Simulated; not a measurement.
# SnO2 (P4_2/mnm): dielectric-dependent hybrid calculation, by script

A script is to give a dielectric-dependent hybrid calculation; the system is SnO2 (P4_2/mnm).

All numbers are computed with an electronic-structure code through its Python package. The levels of theory stand in the script.

## (1) The structure

It takes space group P4_2/mnm (No. 136, tetragonal). Conventional cell: a = 4.738 Å, b = 4.738 Å, c = 3.187 Å, α = 90.00°, β = 90.00°, γ = 90.00°. Sn (site symmetry mmm) is surrounded by 6 O at 2.05 to 2.06 Å. Around O (site symmetry m2m) lie 3 Sn at 2.05 to 2.06 Å.

The script reads sno2.extxyz:

```xyz
6
Lattice="4.738 0.0 0.0 0.0 4.738 0.0 0.0 0.0 3.1865" Properties=species:S:1:pos:R:3 pbc="T T T"
Sn    0.00000000    0.00000000    0.00000000
Sn    2.36900000    2.36900000    1.59325000
O     1.45503980    1.45503980    0.00000000
O     0.91396020    3.82403980    1.59325000
O     3.28296020    3.28296020    0.00000000
O     3.82403980    0.91396020    1.59325000
```

## (2) Script

Contents of sno2.py:

```python
import warnings

import dft as az
import numpy as np

MESH = (4, 4, 4)
SMEARING = "fixed"


def count_gap(report):
    # lowest empty less highest filled band, counting bands; zero where they overlap
    return max(report.get("gap_by_band_count_ev") or 0.0, 0.0)


def main() -> None:
    warnings.simplefilter("ignore", az.DeckWarning)

    crystal = az.Crystal.from_extxyz("sno2.extxyz")

    model = (
        crystal.calculation()
        .basis(21 * az.Ha)
        .kpoints(*MESH)
        .occupations(SMEARING)
        .band_table()
    )
    semilocal = model.functional("pbe").run(threads=1, pin="off").report
    hybrid = model.functional(exchange="pbe", correlation="pbe", exact_fraction="inverse_dielectric").run(threads=1, pin="off").report
    alpha = hybrid["hybrid"]["exact_exchange_fraction"]
    print(f"fraction of exact exchange {alpha:.4f}, so eps_inf = {1 / alpha:.2f}")
    print(f"gap by band count: {count_gap(semilocal):.3f} eV semilocal, {count_gap(hybrid):.3f} eV hybrid")


if __name__ == "__main__":
    main()
```

## (3) The input behind the calls

The package turns the script's settings into the engine's input (first run):

```yaml
crystal:
  lattice:
    - [4.738, 0.0, 0.0]
    - [0.0, 4.738, 0.0]
    - [0.0, 0.0, 3.1865]
  atoms:
    - { symbol: Sn, position: [0.0, 0.0, 0.0] }
    - { symbol: Sn, position: [0.5, 0.5, 0.5] }
    - { symbol: O, position: [0.3071, 0.3071, 0.0] }
    - { symbol: O, position: [0.1929, 0.8070999999999999, 0.5] }
    - { symbol: O, position: [0.6929, 0.6929, 0.0] }
    - { symbol: O, position: [0.8070999999999999, 0.1929, 0.5] }
basis:
  ecutwfc: 571.4391111657479
kpoints:
  mp_grid:
    grid: [4, 4, 4]
hamiltonian:
  xc: pbe
scf:
  occupations:
    method: fixed
output:
  eigenvalues: true
```

## (4) The run

The run is started by

```sh
$ python sno2.py
```

The log of the run:

```text
fraction of exact exchange 0.2249, so eps_inf = 4.45
gap by band count: 1.283 eV semilocal, 3.505 eV hybrid
```

Run time: 2.8 min. Hardware: 1 thread of Arm Neoverse V1, shared host; peak memory 2 GiB.

## (5) Inputs of later runs

The engine's inputs for the other runs:

Run 2, against run 1:

```diff
@@ -19 +19,5 @@
-  xc: pbe
+  xc:
+    exchange: pbe
+    correlation: pbe
+    exx:
+      coeff: inverse_dielectric
```

## (6) What each run gave

The 2 runs, in the order started:

| run | functional | hamiltonian.xc.exchange | hamiltonian.xc.correlation | energy (eV/atom) | gap on the mesh (eV) | SCF cycles | CPU time (s) |
| --- | --- | --- | --- | --- | --- | --- | --- |
| 1 | pbe | not set | not set | -2386.3108 | 1.28 | 6 | 3.4 |
| 2 | not set | pbe | pbe | -2387.2929 | 3.51 | 11 | 160 |

Totals under unlike functionals or potentials can't be compared directly.

## (7) What came out

| quantity | value |
| --- | --- |
| runs compared | 2 |
| gap on the mesh | 1.28 (pbe) to 3.51 eV (the functional composed in the script) |

The fraction is 0.2249, one over a mean dielectric constant (a third of the trace) of 4.45. It opens the gap from 1.283 to 3.505 eV, by 2.22 eV. Caveats:
- Averages over directions belong to no single polarisation, least of all in layered crystals.
- Levels are Kohn-Sham eigenvalues on this mesh, without spin-orbit coupling.
- The gaps are those of a coarse mesh; the run finds the dielectric constant of the semilocal functional on meshes of its own.
